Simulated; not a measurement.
# Bi3F: from a guess to a relaxed structure, part 2 of 2

Aim: relax a trial structure of Bi3F and see where it ends.

DFT PBE, scalar-relativistic, plane waves, PAW.

**4. Final relaxation**

The end of the coarse run is made exact in the group found at a tolerance of 0.06 Å and reduced to its primitive cell.

File input.yaml:

```yaml
crystal:
  lattice:
    - [1.7260216111, -3.0447392129, 0.0]
    - [1.7260216111, 3.0447392129, 0.0]
    - [0.0, 0.0, 9.9643502995]
  atoms:
    - { symbol: Bi, position: [0.5, 0.5, 0.7932196747] }
    - { symbol: Bi, position: [0.0, 0.0, 0.5] }
    - { symbol: Bi, position: [0.5, 0.5, 0.2067803253] }
    - { symbol: F, position: [0.0, 0.0, 0.0] }
basis:
  ecutwfc: 420
kpoints:
  mp_grid: { grid: [16, 16, 6] }
hamiltonian:
  xc: pbe
scf:
  occupations: { method: gaussian, width: 0.1 }
output:
  forces: true
  stress: true
  eigenvalues: true
relax:
  adjacent_minimum: "off"
  f_tol: 0.01
  max_steps: 80
  cell: { stress_tol: 0.05 }
```

The run is started by

```sh
$ dft run input.yaml --threads 1 --pin off --max-ram 2560MiB --backend cpu --events-out ev --progress --plain --runs-dir out
```

Log:

```text
Warning: RAYON_NUM_THREADS=1 ignored (pool sized by the plan → 1); use --threads N
Engine: dft, x86_64-unknown-linux-gnu
Pseudopotentials: kind: paw
Pseudopotential: Bi, paw, valence charge 15, recommended cutoff 420 eV (normal), Bi.paw
Pseudopotential: F, paw, valence charge 7, recommended cutoff 420 eV (normal), F.paw
Functional definition: PBE
  parameter kappa = 0.804
  parameter beta = 0.06672455060314922
  exchange = pbe_x(kappa = kappa, mu = beta*pi^2/3)
  correlation = pbe_c(beta = beta)
Crystal: 4 atoms, lattice volume = 104.731 Å³
Basis set: ecut = 420 eV, 2055 PW (Γ), exchange–correlation on 48×48×144 points (8 copies of the dense FFT grid, shifted against one another)
Bands: 32, of which v1, the nominal top of the filled ones, is band 26 counted from 1 (25 counted from 0)
Symmetry: 8 space group operations
Space group: Cmmm (ITA 65), of the structure as read, at distance tolerance 4.7e-5 Å
k-points: 292 of 1536
Non-local potential: Bi, projectors of the file, l = 0: 2, l = 1: 2, l = 2: 2, l = 3: 2
Non-local potential: F, projectors of the file, l = 0: 2, l = 1: 2, l = 2: 1
PAW form: soft (Blöchl's): semilocal exchange-correlation on the pseudo side does not see the compensation charge
PAW one-centre angular grid: Bi, 590 points (default); XC on 64 Gauss nodes
PAW one-centre angular grid: F, 110 points (default); XC on 64 Gauss nodes
Initial density: superposition of atomic densities (neutral atoms: chi_scale 0, normalization atom), corrected by the library's trained network
Initial wavefunctions: pseudopotential atomic-orbital guess
Functional: x = pbe(κ = 0.804, μ = 0.2195149727645171), c = pbe(β = 0.06672455060314922)
SCF iter   1: F=—  HF=-37997.288191 eV  |F-HF|=—  |Δ(HF+E_count)|=         —  Δρ=1.67e-3  dr2=4.27e-3  ethr=1.77e-3  ⟨swp⟩=7.5  Hψ=43649  notcnv=0
preconditioner: auto → Kerker (q_TF=auto, 2.428 Å⁻¹)  [metal: Δε(μ)=0.004 eV  Ē_g=19.187 eV  σ=0.100 eV  W_gap=0.02  n_scr=28 (ndim 8)  ℏωp=26.2 eV  f_vac=0.008  D(μ)=2.27/eV (n_scr^D=6)]
SCF iter   2: F=—  HF=-37997.287322 eV  |F-HF|=—  |Δ(HF+E_count)|=   8.69e-4  Δρ=1.07e-3  dr2=1.94e-3  ethr=8.22e-6  ⟨swp⟩=2.2  Hψ=19127  notcnv=0  defer=1
SCF iter   3: F=—  HF=-37997.287125 eV  |F-HF|=—  |Δ(HF+E_count)|=   1.97e-4  Δρ=3.02e-4  dr2=1.72e-4  ethr=3.73e-6  ⟨swp⟩=2.0  Hψ=11984  notcnv=0  defer=1
SCF iter   4: F=—  HF=-37997.287100 eV  |F-HF|=—  |Δ(HF+E_count)|=   2.54e-5  Δρ=1.40e-4  dr2=3.53e-5  ethr=3.30e-7  ⟨swp⟩=2.6  Hψ=16448  notcnv=0  defer=1
SCF iter   5: F=—  HF=-37997.287093 eV  |F-HF|=—  |Δ(HF+E_count)|=   6.78e-6  Δρ=1.32e-4  dr2=2.39e-5  ethr=6.80e-8  ⟨swp⟩=2.0  Hψ=12882  notcnv=0  defer=1
SCF iter   6: F=—  HF=-37997.287090 eV  |F-HF|=—  |Δ(HF+E_count)|=   2.57e-6  Δρ=3.44e-5  dr2=2.27e-6  ethr=4.59e-8  ⟨swp⟩=2.0  Hψ=11989  notcnv=0  defer=1
SCF iter   7: F=—  HF=-37997.287090 eV  |F-HF|=—  |Δ(HF+E_count)|=   3.46e-7  Δρ=1.16e-5  dr2=6.16e-7  ethr=4.36e-9  ⟨swp⟩=2.1  Hψ=11662  notcnv=0  defer=1
SCF iter   8: F=-37997.287090 eV  HF=-37997.287090 eV  |F-HF|=4.13e-8  |Δ(HF+E_count)|=   7.76e-8  Δρ=7.14e-6  dr2=6.95e-8  ethr=1.92e-10  ⟨swp⟩=7.4  Hψ=45537  notcnv=0
SCF 1 converged in 8 iterations: F = -37997.287090 eV  dr2 = 6.95e-8
relax step   1: F+E_penalty+E_count = -37997.28708973 eV  Δ(F+E_penalty+E_count) = +0.000e0 eV  max|allowed force component| = 5.778e-2 eV/Å  Δτ_max = 0.0000 Å  P = +0.361 GPa  Ω = 104.731 Å³  (8 SCF iters, dr2 threshold 1.00e-7 eV, accepted)
Crystal: 4 atoms, lattice volume = 105.009 Å³
Basis set: ecut = 420 eV, 2039 PW (Γ), exchange–correlation on 48×48×144 points (8 copies of the dense FFT grid, shifted against one another)
Initial density: handed on by an earlier stage of this run
Initial wavefunctions: those handed on with the density
iter 1 solved again at ethr=4.97e-5 eV; its pass at ethr=3.10e-3 eV (dr2=2.59e-2 eV) is discarded
SCF iter   1: F=—  HF=-37997.302771 eV  |F-HF|=—  |Δ(HF+E_count)|=         —  Δρ=1.93e-3  dr2=2.60e-2  ethr=4.97e-5  ⟨swp⟩=1.0  Hψ=47169  notcnv=0
preconditioner: auto → Kerker (q_TF=auto, 2.427 Å⁻¹)  [metal: Δε(μ)=0.014 eV  Ē_g=19.168 eV  σ=0.100 eV  W_gap=0.08  n_scr=24 (ndim 8)  ℏωp=26.1 eV  f_vac=0.007  D(μ)=2.12/eV (n_scr^D=6)]
SCF iter   2: F=—  HF=-37997.301305 eV  |F-HF|=—  |Δ(HF+E_count)|=   1.47e-3  Δρ=1.03e-3  dr2=9.92e-3  ethr=4.97e-5  ⟨swp⟩=1.0  Hψ=9344  notcnv=0
SCF iter   3: F=—  HF=-37997.300469 eV  |F-HF|=—  |Δ(HF+E_count)|=   8.36e-4  Δρ=1.04e-3  dr2=2.49e-3  ethr=1.91e-5  ⟨swp⟩=2.0  Hψ=10044  notcnv=0
SCF iter   4: F=—  HF=-37997.300205 eV  |F-HF|=—  |Δ(HF+E_count)|=   2.64e-4  Δρ=3.00e-4  dr2=2.50e-4  ethr=4.79e-6  ⟨swp⟩=2.0  Hψ=10631  notcnv=0
SCF iter   5: F=—  HF=-37997.300167 eV  |F-HF|=—  |Δ(HF+E_count)|=   3.73e-5  Δρ=9.71e-5  dr2=4.57e-5  ethr=4.81e-7  ⟨swp⟩=2.0  Hψ=10440  notcnv=0
SCF iter   6: F=—  HF=-37997.300163 eV  |F-HF|=—  |Δ(HF+E_count)|=   4.28e-6  Δρ=3.25e-5  dr2=3.46e-6  ethr=8.80e-8  ⟨swp⟩=2.0  Hψ=10212  notcnv=0
SCF iter   7: F=-37997.300163 eV  HF=-37997.300163 eV  |F-HF|=8.31e-8  |Δ(HF+E_count)|=   4.87e-7  Δρ=1.25e-5  dr2=2.72e-7  ethr=7.69e-10  ⟨swp⟩=5.2  Hψ=43991  notcnv=0
SCF 2 converged in 7 iterations: F = -37997.300163 eV  dr2 = 2.72e-7
relax step   2: F+E_penalty+E_count = -37997.30016350 eV  Δ(F+E_penalty+E_count) = -1.307e-2 eV  max|allowed force component| = 4.562e-3 eV/Å  Δτ_max = 0.0197 Å  P = -0.023 GPa  Ω = 105.009 Å³  energy of the carried Pulay correction = -2.512e-4 eV  (7 SCF iters, dr2 threshold 4.00e-7 eV, accepted)
Crystal: 4 atoms, lattice volume = 104.991 Å³
Basis set: ecut = 420 eV, 2035 PW (Γ), exchange–correlation on 48×48×144 points (8 copies of the dense FFT grid, shifted against one another)
iter 1 solved again at ethr=1.19e-7 eV; its pass at ethr=3.10e-3 eV (dr2=6.20e-5 eV) is discarded
SCF iter   1: F=—  HF=-37997.300362 eV  |F-HF|=—  |Δ(HF+E_count)|=         —  Δρ=1.42e-4  dr2=5.52e-5  ethr=1.19e-7  ⟨swp⟩=3.0  Hψ=52770  notcnv=0
preconditioner: auto → Kerker (q_TF=auto, 2.427 Å⁻¹)  [metal: Δε(μ)=0.007 eV  Ē_g=19.166 eV  σ=0.100 eV  W_gap=0.04  n_scr=24 (ndim 8)  ℏωp=26.1 eV  f_vac=0.007  D(μ)=2.02/eV (n_scr^D=6)]
SCF iter   2: F=—  HF=-37997.300350 eV  |F-HF|=—  |Δ(HF+E_count)|=   1.25e-5  Δρ=8.53e-5  dr2=2.13e-5  ethr=1.06e-7  ⟨swp⟩=1.0  Hψ=9345  notcnv=0
SCF iter   3: F=—  HF=-37997.300343 eV  |F-HF|=—  |Δ(HF+E_count)|=   6.73e-6  Δρ=8.43e-5  dr2=1.09e-5  ethr=4.10e-8  ⟨swp⟩=2.0  Hψ=11831  notcnv=0
SCF iter   4: F=—  HF=-37997.300341 eV  |F-HF|=—  |Δ(HF+E_count)|=   1.56e-6  Δρ=1.88e-5  dr2=8.96e-7  ethr=2.10e-8  ⟨swp⟩=2.0  Hψ=11035  notcnv=0
SCF iter   5: F=—  HF=-37997.300341 eV  |F-HF|=—  |Δ(HF+E_count)|=   1.40e-7  Δρ=5.95e-6  dr2=1.09e-7  ethr=1.72e-9  ⟨swp⟩=1.9  Hψ=10659  notcnv=0
SCF iter   6: F=-37997.300341 eV  HF=-37997.300341 eV  |F-HF|=7.56e-9  |Δ(HF+E_count)|=  2.47e-10  Δρ=2.34e-6  dr2=2.28e-8  ethr=9.84e-11  ⟨swp⟩=5.4  Hψ=31277  notcnv=0
SCF 3 converged in 6 iterations: F = -37997.300341 eV  dr2 = 2.28e-8
relax step   3: F+E_penalty+E_count = -37997.30034117 eV  Δ(F+E_penalty+E_count) = -1.777e-4 eV  max|allowed force component| = 2.146e-4 eV/Å  Δτ_max = 0.0005 Å  P = +0.021 GPa  Ω = 104.991 Å³  energy of the carried Pulay correction = -2.346e-4 eV  (6 SCF iters, dr2 threshold 5.12e-8 eV, accepted)
Initial wavefunctions: pseudopotential atomic-orbital guess (no wavefunctions were taken with the density)
iter 1 solved again at ethr=7.43e-8 eV; its pass at ethr=3.10e-3 eV (dr2=3.86e-5 eV) is discarded
SCF iter   1: F=—  HF=-37997.300682 eV  |F-HF|=—  |Δ(HF+E_count)|=         —  Δρ=1.35e-4  dr2=1.10e-6  ethr=7.43e-8  ⟨swp⟩=3.7  Hψ=71920  notcnv=0
preconditioner: auto → Kerker (q_TF=auto, 2.427 Å⁻¹)  [metal: Δε(μ)=0.006 eV  Ē_g=19.166 eV  σ=0.100 eV  W_gap=0.04  n_scr=24 (ndim 8)  ℏωp=26.1 eV  f_vac=0.007  D(μ)=2.02/eV (n_scr^D=6)]
SCF iter   2: F=—  HF=-37997.300782 eV  |F-HF|=—  |Δ(HF+E_count)|=   1.01e-4  Δρ=6.89e-5  dr2=3.03e-7  ethr=2.11e-9  ⟨swp⟩=2.0  Hψ=12535  notcnv=0
SCF iter   3: F=—  HF=-37997.300819 eV  |F-HF|=—  |Δ(HF+E_count)|=   3.66e-5  Δρ=1.22e-5  dr2=8.88e-8  ethr=5.83e-10  ⟨swp⟩=2.0  Hψ=14856  notcnv=0
SCF iter   4: F=—  HF=-37997.300819 eV  |F-HF|=—  |Δ(HF+E_count)|=   9.01e-8  Δρ=1.39e-6  dr2=7.53e-10  ethr=1.71e-10  ⟨swp⟩=2.0  Hψ=12362  notcnv=0
SCF iter   5: F=—  HF=-37997.300819 eV  |F-HF|=—  |Δ(HF+E_count)|=   2.99e-9  Δρ=2.81e-7  dr2=2.23e-10  ethr=1.45e-12  ⟨swp⟩=2.0  Hψ=16734  notcnv=0
SCF iter   6: F=—  HF=-37997.300819 eV  |F-HF|=—  |Δ(HF+E_count)|=  7.28e-12  Δρ=1.37e-7  dr2=7.08e-11  ethr=1.00e-12  ⟨swp⟩=1.0  Hψ=9344  notcnv=0
SCF iter   7: F=-37997.300819 eV  HF=-37997.300819 eV  |F-HF|=7.28e-12  |Δ(HF+E_count)|=  1.46e-11  Δρ=4.03e-8  dr2=8.05e-12  ethr=1.00e-12  ⟨swp⟩=4.9  Hψ=30446  notcnv=0
SCF 4 converged in 7 iterations: F = -37997.300819 eV  dr2 = 8.05e-12
relax step   4: F+E_penalty+E_count = -37997.30081894 eV  Δ(F+E_penalty+E_count) = -4.778e-4 eV  max|allowed force component| = 4.417e-4 eV/Å  Δτ_max = 0.0000 Å  P = +0.028 GPa  Ω = 104.991 Å³  stress off target by 6.63e-2 GPa  SCF on the basis re-selected at this cell (its energy is not comparable with the rows above)  (7 SCF iters)
basis re-selected at this cell: Δ(F+E_penalty+E_count) = -4.778e-4 eV, ΔP = +0.007 GPa vs the last step (what re-selecting the basis moved, of the pressure what is left beyond the Pulay correction that the steps carried, after the strain that the cell walked since its last selection, with what the two solves' SCF thresholds leave and, on support functions, any second-order correction that the steps lacked; it is no measure of the basis error at this ecutwfc). This SCF's stress stands 6.63e-2 GPa from its target on what of the cell is left free (relax.cell.stress_tol is 5.00e-2 GPa) and its largest allowed force component is 4.42e-4 eV/Å (relax.f_tol is 1.00e-2 eV/Å): not within both, so this SCF does not close the relaxation
Crystal: 4 atoms, lattice volume = 105.098 Å³
iter 1 solved again at ethr=6.23e-7 eV; its pass at ethr=3.10e-3 eV (dr2=3.24e-4 eV) is discarded
SCF iter   1: F=—  HF=-37997.300780 eV  |F-HF|=—  |Δ(HF+E_count)|=         —  Δρ=2.33e-4  dr2=3.31e-4  ethr=6.23e-7  ⟨swp⟩=2.4  Hψ=44513  notcnv=0
preconditioner: auto → Kerker (q_TF=auto, 2.426 Å⁻¹)  [metal: Δε(μ)=0.004 eV  Ē_g=19.164 eV  σ=0.100 eV  W_gap=0.02  n_scr=24 (ndim 8)  ℏωp=26.1 eV  f_vac=0.007  D(μ)=2.02/eV (n_scr^D=6)]
SCF iter   2: F=—  HF=-37997.300757 eV  |F-HF|=—  |Δ(HF+E_count)|=   2.27e-5  Δρ=1.39e-4  dr2=1.06e-4  ethr=6.23e-7  ⟨swp⟩=1.9  Hψ=9771  notcnv=0
SCF iter   3: F=—  HF=-37997.300748 eV  |F-HF|=—  |Δ(HF+E_count)|=   8.76e-6  Δρ=8.48e-5  dr2=6.60e-5  ethr=2.04e-7  ⟨swp⟩=2.0  Hψ=11488  notcnv=0
SCF iter   4: F=—  HF=-37997.300735 eV  |F-HF|=—  |Δ(HF+E_count)|=   1.33e-5  Δρ=4.26e-5  dr2=3.88e-6  ethr=1.27e-7  ⟨swp⟩=1.8  Hψ=9752  notcnv=0
SCF iter   5: F=—  HF=-37997.300727 eV  |F-HF|=—  |Δ(HF+E_count)|=   7.23e-6  Δρ=3.87e-5  dr2=1.31e-6  ethr=7.47e-9  ⟨swp⟩=2.0  Hψ=16659  notcnv=0
SCF iter   6: F=—  HF=-37997.300727 eV  |F-HF|=—  |Δ(HF+E_count)|=   1.37e-7  Δρ=3.93e-6  dr2=3.08e-8  ethr=2.51e-9  ⟨swp⟩=2.0  Hψ=12629  notcnv=0
SCF iter   7: F=-37997.300727 eV  HF=-37997.300727 eV  |F-HF|=1.27e-9  |Δ(HF+E_count)|=   1.91e-8  Δρ=2.90e-6  dr2=7.51e-9  ethr=2.11e-11  ⟨swp⟩=5.4  Hψ=37612  notcnv=0
SCF 5 converged in 7 iterations: F = -37997.300727 eV  dr2 = 7.51e-9
relax step   5: F+E_penalty+E_count = -37997.30072734 eV  Δ(F+E_penalty+E_count) = +9.160e-5 eV  max|allowed force component| = 3.209e-3 eV/Å  Δτ_max = 0.0002 Å  P = -0.028 GPa  Ω = 105.098 Å³  energy of the carried Pulay correction = -9.914e-5 eV  (7 SCF iters, dr2 threshold 1.10e-8 eV, accepted)
iter 1 solved again at ethr=7.43e-8 eV; its pass at ethr=3.10e-3 eV (dr2=3.87e-5 eV) is discarded
SCF iter   1: F=—  HF=-37997.300836 eV  |F-HF|=—  |Δ(HF+E_count)|=         —  Δρ=5.37e-6  dr2=8.33e-9  ethr=7.43e-8  ⟨swp⟩=3.7  Hψ=71935  notcnv=0
eigensolver tolerance schedule: the retry pair's looser diagonalisation over-reported the residual by 4640.45 of it (diagonalisation noise at 0.13 of the residual, at the tolerance the schedule requests for it); recorded, not acted on — ethr = c·dr2/N_el stays at c = 1.0e-1
preconditioner: auto → Kerker (q_TF=auto, 2.426 Å⁻¹)  [metal: Δε(μ)=0.004 eV  Ē_g=19.163 eV  σ=0.100 eV  W_gap=0.02  n_scr=24 (ndim 8)  ℏωp=26.1 eV  f_vac=0.007  D(μ)=2.02/eV (n_scr^D=6)]
SCF iter   2: F=—  HF=-37997.300829 eV  |F-HF|=—  |Δ(HF+E_count)|=   7.40e-6  Δρ=3.13e-6  dr2=3.47e-9  ethr=1.60e-11  ⟨swp⟩=3.5  Hψ=22712  notcnv=0
SCF iter   3: F=—  HF=-37997.300829 eV  |F-HF|=—  |Δ(HF+E_count)|=   3.85e-9  Δρ=1.00e-6  dr2=9.58e-10  ethr=6.67e-12  ⟨swp⟩=2.0  Hψ=16403  notcnv=0
SCF iter   4: F=—  HF=-37997.300829 eV  |F-HF|=—  |Δ(HF+E_count)|=  5.09e-11  Δρ=4.88e-7  dr2=5.92e-10  ethr=1.84e-12  ⟨swp⟩=2.0  Hψ=12172  notcnv=0
SCF iter   5: F=—  HF=-37997.300829 eV  |F-HF|=—  |Δ(HF+E_count)|=  9.46e-11  Δρ=2.44e-7  dr2=1.97e-10  ethr=1.14e-12  ⟨swp⟩=2.0  Hψ=11029  notcnv=0
SCF iter   6: F=—  HF=-37997.300829 eV  |F-HF|=—  |Δ(HF+E_count)|=  2.91e-11  Δρ=2.33e-7  dr2=9.01e-11  ethr=1.00e-12  ⟨swp⟩=2.0  Hψ=10179  notcnv=0
SCF iter   7: F=-37997.300829 eV  HF=-37997.300829 eV  |F-HF|=1.46e-11  |Δ(HF+E_count)|=  7.28e-12  Δρ=6.87e-8  dr2=1.22e-11  ethr=1.00e-12  ⟨swp⟩=3.9  Hψ=31613  notcnv=0
SCF 6 converged in 7 iterations: F = -37997.300829 eV  dr2 = 1.22e-11
relax step   6: F+E_penalty+E_count = -37997.30082883 eV  Δ(F+E_penalty+E_count) = -1.015e-4 eV  max|allowed force component| = 3.205e-3 eV/Å  Δτ_max = 0.0000 Å  P = -0.027 GPa  Ω = 105.098 Å³  stress off target by 4.37e-2 GPa  SCF on the basis re-selected at this cell (its energy is not comparable with the rows above)  (7 SCF iters)
basis re-selected at this cell: Δ(F+E_penalty+E_count) = -1.015e-4 eV, ΔP = +0.000 GPa vs the last step (what re-selecting the basis moved, of the pressure what is left beyond the Pulay correction that the steps carried, after the strain that the cell walked since its last selection, with what the two solves' SCF thresholds leave and, on support functions, any second-order correction that the steps lacked; it is no measure of the basis error at this ecutwfc). This SCF's stress stands 4.37e-2 GPa from its target on what of the cell is left free (relax.cell.stress_tol is 5.00e-2 GPa) and its largest allowed force component is 3.20e-3 eV/Å (relax.f_tol is 1.00e-2 eV/Å): within both
SCF converged after 7 iterations
Free energy (F): -37997.300829 eV
Harris-Foulkes:  -37997.300829 eV  (|F-HF|=1.46e-11)
Internal energy: -37997.290741 eV  (E = F + TS)
E sigma→0 (E₀):  -37997.295785 eV
Entropy (-TS):   -0.010088 eV (-2.522 meV/atom)
Fermi energy:    10.687710 eV
--- Per-component energies (eV) ---
  E_band       = -294.521490
  E_kinetic    = 1109.938724
  E_local      = -4806.099021  (includes V_loc(G=0)·N_el)
  E_nonlocal   = 1754.166210
  E_hartree    = 1552.697939
  E_xc         = -533.898785
  E_vxc        = -535.037693  (∫ρ·V_xc dr)
  E_paw        = -32188.558867  (= ΣΔE_a)
  E_vpaw       = -922.886223  (= ΣTr[D̂ρ^β])
  E_aug_tail   = 0.000678  (compensation charges beyond the density's cutoff)
  E_ewald      = -4885.537620
  E_smearing   = -0.010088  (= −TS)
  E_closure    = -0.000000  (closes the sum)
  Σ components = -37997.300829   (vs F -37997.300829, Δ=0.00e0)
--- Forces (eV/Å), atoms counted from 1 ---
  atom   1  Bi    -0.00000000     0.00000000     0.00320458
  atom   2  Bi     0.00000000    -0.00000000     0.00000000
  atom   3  Bi     0.00000000    -0.00000000    -0.00320458
  atom   4  F      0.00000000     0.00000000     0.00000000
  max |Σ_I F_I| component: 2.03e-31 eV/Å
--- Stress (GPa, compression-positive) ---
       -0.019585      -0.000000       0.000000
       -0.000000      -0.018937      -0.000000
        0.000000      -0.000000      -0.043713
  P = ⅓ Tr σ = -0.0274 GPa (-0.274 kbar)
--- Band table (eV; the first three rows and the last of 292) ---
  k-point 0: bands = ["-12.6797", "-12.6319", "-12.5990", "-12.5532", "-12.5527", "-12.5500", "-12.5299", "-12.5235", "-12.4897", "-12.4884", "-12.3662", "-12.3605", "-12.3549", "-12.2469", "-12.2468", "-12.0931", "-2.6358", "-1.9590", "-0.7751", "5.1660", "6.4748", "6.9992", "7.9425", "9.0634", "13.9786", "14.5402", "15.0562", "15.3950", "15.5547", "15.7325", "16.6953", "17.8393"]
  k-point 1: bands = ["-12.6788", "-12.6326", "-12.5986", "-12.5532", "-12.5527", "-12.5513", "-12.5313", "-12.5220", "-12.4900", "-12.4881", "-12.3662", "-12.3605", "-12.3543", "-12.2470", "-12.2469", "-12.0932", "-2.6556", "-1.9109", "-0.8126", "5.2741", "6.4749", "6.9991", "7.4983", "9.5719", "13.6026", "14.5076", "15.0648", "15.4673", "15.5191", "15.7595", "16.6498", "18.2318"]
  k-point 2: bands = ["-12.6768", "-12.6339", "-12.5978", "-12.5539", "-12.5531", "-12.5528", "-12.5333", "-12.5200", "-12.4904", "-12.4877", "-12.3661", "-12.3605", "-12.3530", "-12.2471", "-12.2469", "-12.0935", "-2.6904", "-1.8113", "-0.8954", "5.5714", "6.4750", "6.8383", "6.9992", "10.4065", "12.8121", "14.4518", "15.0840", "15.4613", "15.6173", "15.7981", "16.5442", "18.8366"]
  k-point 291: bands = ["-12.6581", "-12.6518", "-12.5806", "-12.5653", "-12.5562", "-12.5521", "-12.5358", "-12.4742", "-12.4152", "-12.3999", "-12.3998", "-12.3152", "-12.2636", "-12.2253", "-12.2050", "-11.9587", "-0.2757", "0.5694", "1.2731", "5.2722", "5.6085", "6.2684", "6.2818", "7.4743", "7.5062", "8.8598", "11.7860", "12.7209", "13.0102", "13.7266", "14.1357", "14.5676"]
--- Relaxed structure (4 steps of the walk, 4 accepted, 2 SCFs on fresh bases) ---
  F+E_penalty+E_count = -37997.30082883 eV   max|allowed force component| = 3.205e-3 eV/Å   (the final SCF, on the basis selected at the relaxed cell)
  cell:  # Å, volume = 105.0979 Å³
    - [1.7274379098455006, -3.000458659663282, 0.0]
    - [1.7274379098455006, 3.000458659663282, 0.0]
    - [0.0, 0.0, 10.138503457466086]
  atoms:
    - { symbol: Bi, position: [0.5, 0.5, 0.7952315854069457] }
    - { symbol: Bi, position: [6.102142241808515e-35, 6.102142241808515e-35, 0.49999999999999994] }
    - { symbol: Bi, position: [0.5, 0.5, 0.20476841459305412] }
    - { symbol: F, position: [5.230407635835869e-36, 5.230407635835869e-36, 0.0] }
```

Run time: 3.8 min. Hardware: 1 thread of AMD EPYC 7B13 (Zen 3), shared host; peak memory 0.94 GiB.

The steps of the relaxation:

```csv
step,E - E(step 1) (eV/cell),largest force component (eV/Å),pressure (GPa),volume (Å³)
1,0.0000,0.0578,0.36,104.73
2,-0.0131,0.0046,-0.02,105.01
3,-0.0133,0.0002,0.02,104.99
4,-0.0137,0.0004,0.03,104.99
5,-0.0136,0.0032,-0.03,105.10
6,-0.0137,0.0032,-0.03,105.10
```

Step 1 is the start. Steps 4, 6 each repeat the geometry before them on a plane-wave basis chosen anew, so the energy can jump there without any move.

Lengths and angles in the start's conventional setting:

|  | before | after | change |
| --- | --- | --- | --- |
| a (Å) | 3.452 | 3.455 | +0.1 % |
| b (Å) | 6.089 | 6.001 | -1.5 % |
| c (Å) | 9.964 | 10.139 | +1.7 % |
| volume (Å³/atom) | 26.18 | 26.27 | +0.4 % |
| shortest distance (Å) | 2.688 | 2.701 | +0.5 % |
| space group (0.01 Å) | Cmmm | Cmmm | same |

Forces and stress were held to the start's 8 operations: a distortion of lower symmetry was not tested.

**5. Variant: xc revpbe**

File input.yaml:

```yaml
crystal:
  lattice:
    - [1.7274379098, -3.0004586597, 0.0]
    - [1.7274379098, 3.0004586597, 0.0]
    - [0.0, 0.0, 10.1385034575]
  atoms:
    - { symbol: Bi, position: [0.5, 0.5, 0.7952315854] }
    - { symbol: Bi, position: [0.0, 0.0, 0.5] }
    - { symbol: Bi, position: [0.5, 0.5, 0.2047684146] }
    - { symbol: F, position: [0.0, 0.0, 0.0] }
basis:
  ecutwfc: 420
kpoints:
  mp_grid: { grid: [16, 16, 6] }
hamiltonian:
  xc: revpbe
scf:
  occupations: { method: gaussian, width: 0.1 }
output:
  forces: true
  eigenvalues: true
  stress: true
```

The run is started by

```sh
$ dft run input.yaml --threads 1 --pin off --max-ram 2560MiB --backend cpu --events-out ev --progress --plain --runs-dir out
```

Log, cut to the lines that bear on the results:

```text
Warning: RAYON_NUM_THREADS=1 ignored (pool sized by the plan → 1); use --threads N
[...]
[... 3 set-up lines as earlier in the session ...]
Functional definition: revPBE
[...]
Crystal: 4 atoms, lattice volume = 105.098 Å³
[...]
--- Forces (eV/Å), atoms counted from 1 ---
  atom   1  Bi     0.00000000     0.00000000    -0.08031648
  atom   2  Bi     0.00000000     0.00000000     0.00000000
  atom   3  Bi     0.00000000     0.00000000     0.08031648
  atom   4  F      0.00000000     0.00000000     0.00000000
[...]
--- Stress (GPa, compression-positive) ---
        1.319471       0.000000       0.000000
        0.000000       1.054286       0.000000
        0.000000       0.000000       1.453531
  P = ⅓ Tr σ = 1.2758 GPa (12.758 kbar)
--- Band table (eV; the first three rows and the last of 292) ---
[...]
```

Run time: 35 s. Hardware: 1 thread of AMD EPYC 7B13 (Zen 3), shared host; peak memory 0.91 GiB.

| run | ending | energy change | pressure (GPa) | gap (eV) | force (eV/Å) | cycles | time |
| --- | --- | --- | --- | --- | --- | --- | --- |
| step 4 | converged | - | 0.0 | 0.00 | 0.00 | - | 3.8 min |
| variant | converged | not comparable | 1.3 | 0.00 | 0.08 | 8 | 35 s |

After a change of functional the difference of the totals has no physical meaning; the pressure goes from 0.0 to 1.3 GPa and the largest force goes from 0.00 to 0.08 eV/Å. At this fixed cell a higher pressure means that this functional prefers a larger volume than the reference.

**6. Outcome**

The summary covers parts 1 to 2. Changes of volume or cell count from the first structure of part 1.

| quantity | value |
| --- | --- |
| symmetry at the end (tolerance 0.05 Å) | space group Cmmm (No. 65) |
| conventional cell | a = 3.455 Å, b = 6.001 Å, c = 10.139 Å, α = 90.00°, β = 90.00°, γ = 90.00° |
| volume | 26.27 Å³/atom |
| energy over the elements (uncorrected; H, N, O, F and Cl as molecules) | -0.51 eV/atom |
| gap on the mesh | none (metal) |

In words: The space group Cmmm (No. 65) is kept, and the volume per atom grows by 0.6 % from the first guess. A negative formation energy is needed for stability but isn't enough; other structures and compounds were not set against it here. No finished test with a distortion of lower symmetry is shown, so the end may be a saddle point. The runs treat Bi without spin-orbit coupling. 
